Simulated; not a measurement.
# Mg2NiH4: lattice vibrations and screening, part 2 of 4

Aim: for Mg2NiH4, find the equilibrium cell, relax to small forces and stress and compute the phonons at Γ and, if it has a gap, its response to an electric field.

DFT LDA, scalar-relativistic, plane waves, PAW.

## (3) The relaxation

input.yaml

```yaml
crystal:
  lattice:
    - [7.1119271102, -3.17159551, 0.0]
    - [7.1119271102, 3.17159551, 0.0]
    - [-2.5427199775, 0.0, 5.8946578942]
  atoms:
    - { symbol: Mg, position: [0.77605724, 0.7520194, 0.08044942] }
    - { symbol: Mg, position: [0.2479806, 0.22394276, 0.41955058] }
    - { symbol: Mg, position: [0.22394276, 0.2479806, 0.91955058] }
    - { symbol: Mg, position: [0.7520194, 0.77605724, 0.58044942] }
    - { symbol: Mg, position: [0.97694389, 0.02305611, 0.25] }
    - { symbol: Mg, position: [0.02305611, 0.97694389, 0.75] }
    - { symbol: Mg, position: [0.47442948, 0.52557052, 0.25] }
    - { symbol: Mg, position: [0.52557052, 0.47442948, 0.75] }
    - { symbol: Ni, position: [0.88968833, 0.3501016, 0.08192445] }
    - { symbol: Ni, position: [0.6498984, 0.11031167, 0.41807555] }
    - { symbol: Ni, position: [0.11031167, 0.6498984, 0.91807555] }
    - { symbol: Ni, position: [0.3501016, 0.88968833, 0.58192445] }
    - { symbol: H, position: [0.90059622, 0.5152957, 0.30320256] }
    - { symbol: H, position: [0.4847043, 0.09940378, 0.19679744] }
    - { symbol: H, position: [0.09940378, 0.4847043, 0.69679744] }
    - { symbol: H, position: [0.5152957, 0.90059622, 0.80320256] }
    - { symbol: H, position: [0.82320036, 0.45425282, 0.87777267] }
    - { symbol: H, position: [0.54574718, 0.17679964, 0.62222733] }
    - { symbol: H, position: [0.17679964, 0.54574718, 0.12222733] }
    - { symbol: H, position: [0.45425282, 0.82320036, 0.37777267] }
    - { symbol: H, position: [0.72021066, 0.30034348, 0.05250394] }
    - { symbol: H, position: [0.69965652, 0.27978934, 0.44749606] }
    - { symbol: H, position: [0.27978934, 0.69965652, 0.94749606] }
    - { symbol: H, position: [0.30034348, 0.72021066, 0.55250394] }
    - { symbol: H, position: [0.13505219, 0.11327732, 0.07756646] }
    - { symbol: H, position: [0.88672268, 0.86494781, 0.42243354] }
    - { symbol: H, position: [0.86494781, 0.88672268, 0.92243354] }
    - { symbol: H, position: [0.11327732, 0.13505219, 0.57756646] }
basis:
  ecutwfc: 420
kpoints:
  mp_grid: { grid: [6, 6, 6] }
hamiltonian:
  xc: lda
scf:
  occupations: { method: gaussian, width: 0.02 }
output:
  forces: true
  stress: true
  eigenvalues: true
relax:
  adjacent_minimum: "off"
  f_tol: 0.005
  max_steps: 80
  cell: { stress_tol: 0.05 }
```

Run with:

```
dft run input.yaml --threads 8 --pin off --max-ram 22528MiB --backend cpu --events-out ev --progress --plain --runs-dir out
```

What it wrote:

```text
Warning: RAYON_NUM_THREADS=8 ignored (pool sized by the plan → 8); use --threads N
Engine: dft, x86_64-unknown-linux-gnu
Pseudopotentials: kind: paw
Pseudopotential: Mg, paw, valence charge 10, recommended cutoff 420 eV (normal), Mg.paw
Pseudopotential: Ni, paw, valence charge 18, recommended cutoff 420 eV (normal), Ni.paw
Pseudopotential: H, paw, valence charge 1, recommended cutoff 420 eV (normal), H.paw
Functional definition: SPW92
  exchange = slater_x
  correlation = pw_c
Crystal: 28 atoms, lattice volume = 265.922 Å³
Basis set: ecut = 420 eV, 5193 PW (Γ)
Bands: 112, of which v1, the nominal top of the filled ones, is band 84 counted from 1 (83 counted from 0)
Symmetry: 4 space group operations
Space group: C2/c (ITA 15), of the structure as read, at distance tolerance 6.4e-5 Å
k-points: 68 of 216
Non-local potential: Mg, projectors of the file, l = 0: 3, l = 1: 2, l = 2: 1
Non-local potential: Ni, projectors of the file, l = 0: 3, l = 1: 2, l = 2: 3, l = 3: 1
Non-local potential: H, projectors of the file, l = 0: 2, l = 1: 1
PAW form: soft (Blöchl's): semilocal exchange-correlation on the pseudo side does not see the compensation charge
PAW frozen core: Mg, regenerated for the run's functional, and the local potential with it (the file was generated under x = pbe(κ = 0.804, μ = 0.2195149727645171), c = pbe(β = 0.06672455060314922))
PAW frozen core: Ni, regenerated for the run's functional, and the local potential with it (the file was generated under x = pbe(κ = 0.804, μ = 0.2195149727645171), c = pbe(β = 0.06672455060314922))
PAW one-centre angular grid: Mg, 110 points (default); XC on 64 Gauss nodes
PAW one-centre angular grid: Ni, 590 points (default); XC on 64 Gauss nodes
PAW one-centre angular grid: H, 110 points (default); XC on 64 Gauss nodes
Initial density: superposition of atomic densities (neutral atoms: chi_scale 0, normalization atom), corrected by the library's trained network
Initial wavefunctions: pseudopotential atomic-orbital guess
Functional: x = slater, c = lda
SCF iter   1: F=—  HF=-38565.270774 eV  |F-HF|=—  |Δ(HF+E_count)|=         —  Δρ=1.10e-2  dr2=2.55e-1  ethr=1.77e-3  ⟨swp⟩=6.0  Hψ=29452  notcnv=0  defer=498
preconditioner: auto → Resta (q_TF=auto, 2.527 Å⁻¹)  ε∞=5.8  [insulator: Δε(μ)=1.529 eV  Ē_g=8.855 eV  σ=0.020 eV  W_gap=1.00  n_scr=68 (ndim 8)  ℏωp=19.3 eV  f_vac=0.021  D(μ)=0.00/eV (n_scr^D=0)  ε∞_Penn≈5.8]
SCF iter   2: F=—  HF=-38565.189609 eV  |F-HF|=—  |Δ(HF+E_count)|=   8.12e-2  Δρ=8.73e-3  dr2=1.17e-1  ethr=1.52e-4  ⟨swp⟩=2.9  Hψ=14344  notcnv=0  defer=1490
SCF iter   3: F=—  HF=-38565.210689 eV  |F-HF|=—  |Δ(HF+E_count)|=   2.11e-2  Δρ=1.46e-2  dr2=4.26e-1  ethr=6.96e-5  ⟨swp⟩=2.9  Hψ=12506  notcnv=0  defer=1490  recentre
SCF iter   4: F=—  HF=-38565.159793 eV  |F-HF|=—  |Δ(HF+E_count)|=   5.09e-2  Δρ=1.58e-3  dr2=6.13e-3  ethr=6.96e-5  ⟨swp⟩=2.9  Hψ=9008  notcnv=0  defer=1490
SCF iter   5: F=—  HF=-38565.158868 eV  |F-HF|=—  |Δ(HF+E_count)|=   9.25e-4  Δρ=5.15e-4  dr2=6.76e-4  ethr=3.65e-6  ⟨swp⟩=3.0  Hψ=14065  notcnv=0  defer=1490
SCF iter   6: F=—  HF=-38565.158857 eV  |F-HF|=—  |Δ(HF+E_count)|=   1.10e-5  Δρ=6.44e-4  dr2=7.83e-4  ethr=4.02e-7  ⟨swp⟩=2.0  Hψ=8287  notcnv=0  defer=1490
SCF iter   7: F=—  HF=-38565.158801 eV  |F-HF|=—  |Δ(HF+E_count)|=   5.56e-5  Δρ=3.47e-4  dr2=2.18e-4  ethr=4.02e-7  ⟨swp⟩=1.0  Hψ=6128  notcnv=0  defer=1490
SCF iter   8: F=—  HF=-38565.158776 eV  |F-HF|=—  |Δ(HF+E_count)|=   2.46e-5  Δρ=3.73e-5  dr2=2.51e-6  ethr=1.30e-7  ⟨swp⟩=2.0  Hψ=7499  notcnv=0  defer=1490
SCF iter   9: F=—  HF=-38565.158677 eV  |F-HF|=—  |Δ(HF+E_count)|=   9.92e-5  Δρ=1.87e-5  dr2=7.32e-7  ethr=1.49e-9  ⟨swp⟩=2.0  Hψ=10035  notcnv=0  defer=1490
SCF iter  10: F=-38565.158677 eV  HF=-38565.158677 eV  |F-HF|=1.56e-8  |Δ(HF+E_count)|=   5.56e-8  Δρ=2.93e-6  dr2=1.91e-8  ethr=5.95e-11  ⟨swp⟩=10.8  Hψ=43281  notcnv=0
SCF 1 converged in 10 iterations: F = -38565.158677 eV  dr2 = 1.91e-8
relax step   1: F+E_penalty+E_count = -38565.15867711 eV  Δ(F+E_penalty+E_count) = +0.000e0 eV  max|allowed force component| = 5.859e-2 eV/Å  Δτ_max = 0.0000 Å  P = -2.328 GPa  Ω = 265.922 Å³  (10 SCF iters, dr2 threshold 1.00e-7 eV, accepted)
[... from here on, the SCF cycles and remarks between the steps are left out ...]
relax step   2: F+E_penalty+E_count = -38565.24849750 eV  Δ(F+E_penalty+E_count) = -8.982e-2 eV  max|allowed force component| = 7.191e-2 eV/Å  Δτ_max = 0.0462 Å  P = +0.181 GPa  Ω = 254.819 Å³  energy of the carried Pulay correction = +9.435e-3 eV  (7 SCF iters, dr2 threshold 2.80e-6 eV, accepted)
relax step   3: F+E_penalty+E_count = -38565.25449160 eV  Δ(F+E_penalty+E_count) = -5.994e-3 eV  max|allowed force component| = 4.267e-2 eV/Å  Δτ_max = 0.0154 Å  P = +0.026 GPa  Ω = 255.533 Å³  energy of the carried Pulay correction = +8.816e-3 eV  (7 SCF iters, dr2 threshold 3.23e-7 eV, accepted)
relax step   4: F+E_penalty+E_count = -38565.25866215 eV  Δ(F+E_penalty+E_count) = -4.171e-3 eV  max|allowed force component| = 2.468e-2 eV/Å  Δτ_max = 0.0261 Å  P = -0.033 GPa  Ω = 255.583 Å³  energy of the carried Pulay correction = +8.772e-3 eV  (7 SCF iters, dr2 threshold 1.14e-7 eV, accepted)
relax step   5: F+E_penalty+E_count = -38565.26009999 eV  Δ(F+E_penalty+E_count) = -1.438e-3 eV  max|allowed force component| = 1.338e-2 eV/Å  Δτ_max = 0.0219 Å  P = -0.024 GPa  Ω = 254.953 Å³  energy of the carried Pulay correction = +9.318e-3 eV  (8 SCF iters, dr2 threshold 3.81e-8 eV, accepted)
relax step   6: F+E_penalty+E_count = -38565.26064232 eV  Δ(F+E_penalty+E_count) = -5.423e-4 eV  max|allowed force component| = 2.505e-3 eV/Å  Δτ_max = 0.0060 Å  P = -0.000 GPa  Ω = 254.991 Å³  energy of the carried Pulay correction = +9.286e-3 eV  (7 SCF iters, dr2 threshold 2.17e-8 eV, accepted)
relax step   7: F+E_penalty+E_count = -38565.25236704 eV  Δ(F+E_penalty+E_count) = +8.275e-3 eV  max|allowed force component| = 2.623e-3 eV/Å  Δτ_max = 0.0000 Å  P = -0.026 GPa  Ω = 254.991 Å³  stress off target by 3.31e-2 GPa  SCF on the basis re-selected at this cell (its energy is not comparable with the rows above)  (6 SCF iters)
basis re-selected at this cell: Δ(F+E_penalty+E_count) = +8.275e-3 eV, ΔP = -0.025 GPa vs the last step (what re-selecting the basis moved, of the pressure what is left beyond the Pulay correction that the steps carried, after the strain that the cell walked since its last selection, with what the two solves' SCF thresholds leave and, on support functions, any second-order correction that the steps lacked; it is no measure of the basis error at this ecutwfc). This SCF's stress stands 3.31e-2 GPa from its target on what of the cell is left free (relax.cell.stress_tol is 5.00e-2 GPa) and its largest allowed force component is 2.62e-3 eV/Å (relax.f_tol is 5.00e-3 eV/Å): within both
SCF converged after 6 iterations
Free energy (F): -38565.252367 eV
Harris-Foulkes:  -38565.252367 eV  (|F-HF|=7.28e-11)
Internal energy: -38565.252367 eV  (E = F + TS)
E sigma→0 (E₀):  -38565.252367 eV
Fermi energy:    7.675358 eV
--- Per-component energies (eV) ---
  E_band       = -4619.152717
  E_kinetic    = 1982.354167
  E_local      = -33121.611073  (includes V_loc(G=0)·N_el)
  E_nonlocal   = 3333.083992
  E_hartree    = 13229.289572
  E_xc         = -724.133951
  E_vxc        = -940.556697  (∫ρ·V_xc dr)
  E_paw        = -8424.136092  (= ΣΔE_a)
  E_vpaw       = -2330.985243  (= ΣTr[D̂ρ^β])
  E_aug_tail   = -0.017489  (compensation charges beyond the density's cutoff)
  E_ewald      = -14843.021810
  E_core_change = 2.940317  (= ΣΔE_core)
  E_smearing   = -0.000000  (= −TS)
  E_closure    = 0.000000  (closes the sum)
  Σ components = -38565.252367   (vs F -38565.252367, Δ=0.00e0)
--- Forces (eV/Å), atoms counted from 1 ---
  atom   1  Mg    -0.00099314    -0.00069465     0.00061548
  atom   2  Mg     0.00099314    -0.00069465    -0.00061548
  atom   3  Mg     0.00099314     0.00069465    -0.00061548
  atom   4  Mg    -0.00099314     0.00069465     0.00061548
  atom   5  Mg     0.00000000     0.00098242     0.00000000
  atom   6  Mg     0.00000000    -0.00098242    -0.00000000
  atom   7  Mg     0.00000000    -0.00114133    -0.00000000
  atom   8  Mg     0.00000000     0.00114133     0.00000000
  atom   9  Ni    -0.00155522     0.00072861    -0.00198652
  atom  10  Ni     0.00155522     0.00072861     0.00198652
  atom  11  Ni     0.00155522    -0.00072861     0.00198652
  atom  12  Ni    -0.00155522    -0.00072861    -0.00198652
  atom  13  H      0.00076755     0.00116203     0.00262350
  atom  14  H     -0.00076755     0.00116203    -0.00262350
  atom  15  H     -0.00076755    -0.00116203    -0.00262350
  atom  16  H      0.00076755    -0.00116203     0.00262350
  atom  17  H     -0.00064983    -0.00024389    -0.00097079
  atom  18  H      0.00064983    -0.00024389     0.00097079
  atom  19  H      0.00064983     0.00024389     0.00097079
  atom  20  H     -0.00064983     0.00024389    -0.00097079
  atom  21  H      0.00176152     0.00099822     0.00066793
  atom  22  H     -0.00176152     0.00099822    -0.00066793
  atom  23  H     -0.00176152    -0.00099822    -0.00066793
  atom  24  H      0.00176152    -0.00099822     0.00066793
  atom  25  H     -0.00013750     0.00075438    -0.00008554
  atom  26  H      0.00013750     0.00075438     0.00008554
  atom  27  H      0.00013750    -0.00075438     0.00008554
  atom  28  H     -0.00013750    -0.00075438    -0.00008554
  max |Σ_I F_I| component: 2.14e-18 eV/Å
--- Stress (GPa, compression-positive) ---
       -0.032979       0.000000       0.001565
        0.000000      -0.027250      -0.000000
        0.001565      -0.000000      -0.016737
  P = ⅓ Tr σ = -0.0257 GPa (-0.257 kbar)
--- Band table (eV; the first three rows and the last of 68) ---
  k-point 0: bands = ["-95.2443", "-95.2443", "-95.2443", "-95.2443", "-67.7727", "-67.7717", "-67.7715", "-67.7706", "-67.7307", "-67.7295", "-67.6125", "-67.6114", "-56.1243", "-56.1243", "-56.1243", "-56.1243", "-56.0998", "-56.0998", "-56.0998", "-56.0998", "-56.0272", "-56.0271", "-56.0271", "-56.0271", "-35.2333", "-35.2299", "-35.2277", "-35.2236", "-35.2090", "-35.2059", "-35.1946", "-35.1943", "-35.1778", "-35.1767", "-35.1728", "-35.1708", "-35.1696", "-35.1663", "-35.1584", "-35.1549", "-35.1527", "-35.1467", "-35.0469", "-35.0461", "-35.0444", "-35.0436", "-35.0410", "-35.0271", "-2.5346", "0.1699", "0.2973", "0.5473", "0.7140", "1.0305", "1.1300", "1.3234", "1.6226", "1.7938", "1.9225", "2.3738", "2.5248", "2.7811", "3.0710", "3.1213", "4.2525", "4.4622", "4.5870", "4.6085", "4.7930", "4.8166", "4.8326", "5.1872", "5.2039", "5.2247", "5.2959", "5.4353", "5.5128", "5.5716", "5.6509", "5.7147", "5.8485", "6.5065", "6.7815", "6.9312", "9.0999", "9.1781", "9.4407", "9.8428", "10.2882", "10.4508", "11.0398", "11.0635", "11.4003", "11.4220", "11.8740", "11.9010", "12.0402", "12.2876", "12.5484", "13.0126", "13.0355", "13.7027", "13.7068", "13.7405", "15.4553", "15.5490", "15.5766", "15.7064", "15.7284", "16.1429", "16.2950", "16.8664"]
[... 3 lines left out ...]
--- Relaxed structure (6 steps of the walk, 6 accepted, 1 SCFs on fresh bases) ---
  F+E_penalty+E_count = -38565.25236704 eV   max|allowed force component| = 2.623e-3 eV/Å   (the final SCF, on the basis selected at the relaxed cell)
  cell:  # Å, volume = 254.9905 Å³
    - [6.972733036577485, -3.1335027373551645, 0.015489489582561591]
    - [6.972733036577485, 3.1335027373551645, 0.015489489582561605]
    - [-2.480115737201195, 5.379357575071662e-18, 5.829760503553298]
  atoms:
    - { symbol: Mg, position: [0.7761435092373195, 0.7500776244178888, 0.08097776394967146] }
    - { symbol: Mg, position: [0.24992237558211156, 0.22385649076268072, 0.4190222360503286] }
    - { symbol: Mg, position: [0.2238564907626807, 0.2499223755821115, 0.9190222360503285] }
    - { symbol: Mg, position: [0.7500776244178888, 0.7761435092373197, 0.5809777639496715] }
    - { symbol: Mg, position: [0.9844616238868951, 0.015538376113105296, 0.25] }
    - { symbol: Mg, position: [0.015538376113105212, 0.9844616238868948, 0.7499999999999999] }
    - { symbol: Mg, position: [0.48316115310869323, 0.516838846891307, 0.25] }
    - { symbol: Mg, position: [0.5168388468913069, 0.4831611531086931, 0.7499999999999999] }
    - { symbol: Ni, position: [0.8884060059711104, 0.3493742154467443, 0.0815321969602072] }
    - { symbol: Ni, position: [0.6506257845532556, 0.11159399402888964, 0.4184678030397929] }
    - { symbol: Ni, position: [0.11159399402888959, 0.6506257845532556, 0.9184678030397927] }
    - { symbol: Ni, position: [0.34937421544674446, 0.8884060059711106, 0.5815321969602072] }
    - { symbol: H, position: [0.898322799199174, 0.5147394978466762, 0.3047233034933946] }
    - { symbol: H, position: [0.4852605021533238, 0.1016772008008259, 0.19527669650660545] }
    - { symbol: H, position: [0.10167720080082587, 0.4852605021533238, 0.6952766965066054] }
    - { symbol: H, position: [0.5147394978466764, 0.8983227991991742, 0.8047233034933947] }
    - { symbol: H, position: [0.8278751184261968, 0.44818687999310913, 0.8722172064478234] }
    - { symbol: H, position: [0.5518131200068911, 0.1721248815738034, 0.6277827935521765] }
    - { symbol: H, position: [0.17212488157380335, 0.551813120006891, 0.1277827935521765] }
    - { symbol: H, position: [0.448186879993109, 0.8278751184261968, 0.3722172064478234] }
    - { symbol: H, position: [0.7232752727530347, 0.2877314643080465, 0.04039646398641931] }
    - { symbol: H, position: [0.7122685356919536, 0.2767247272469653, 0.45960353601358084] }
    - { symbol: H, position: [0.2767247272469653, 0.7122685356919535, 0.9596035360135807] }
    - { symbol: H, position: [0.2877314643080466, 0.7232752727530348, 0.5403964639864194] }
    - { symbol: H, position: [0.13814199211640624, 0.11114811083393275, 0.07909040408247026] }
    - { symbol: H, position: [0.8888518891660674, 0.8618580078835939, 0.4209095959175298] }
    - { symbol: H, position: [0.8618580078835938, 0.8888518891660673, 0.9209095959175299] }
    - { symbol: H, position: [0.11114811083393274, 0.1381419921164062, 0.5790904040824703] }
```

Run time: 3.2 min. Hardware: 8 threads of Intel Xeon Platinum 8259CL at 2.50GHz (Skylake/Cascade Lake), shared host; peak memory 2.4 GiB.

Relaxation path:

| step | energy from step 1 (eV/cell) | largest force component (eV/Å) | pressure (GPa) | volume (Å³) |
| --- | --- | --- | --- | --- |
| 1 | 0.0000 | 0.0586 | -2.33 | 265.92 |
| 2 | -0.0898 | 0.0719 | 0.18 | 254.82 |
| 3 | -0.0958 | 0.0427 | 0.03 | 255.53 |
| 4 | -0.1000 | 0.0247 | -0.03 | 255.58 |
| 5 | -0.1014 | 0.0134 | -0.02 | 254.95 |
| 6 | -0.1020 | 0.0025 | 0.00 | 254.99 |
| 7 | -0.0937 | 0.0026 | -0.03 | 254.99 |

Step 1 is the start. Step 7 repeats the geometry before it on a plane-wave basis chosen anew for that cell, so its energy need not be comparable with the rows above.

|  | before | after | change |
| --- | --- | --- | --- |
| a (Å) | 7.787 | 7.644 | -1.8 % |
| b (Å) | 7.787 | 7.644 | -1.8 % |
| c (Å) | 6.420 | 6.335 | -1.3 % |
| α (°) | 111.21 | 110.81 | -0.4 % |
| β (°) | 111.21 | 110.81 | -0.4 % |
| γ (°) | 48.07 | 48.40 | +0.7 % |
| volume (Å³/atom) | 9.50 | 9.11 | -4.1 % |
| shortest distance (Å) | 1.531 | 1.532 | 0.0 % |
| space group (0.01 Å) | C2/c | C2/c | same |

Forces and stress were held to the start's 4 operations: a distortion of lower symmetry was not tested.

[end of part 2 of 4]
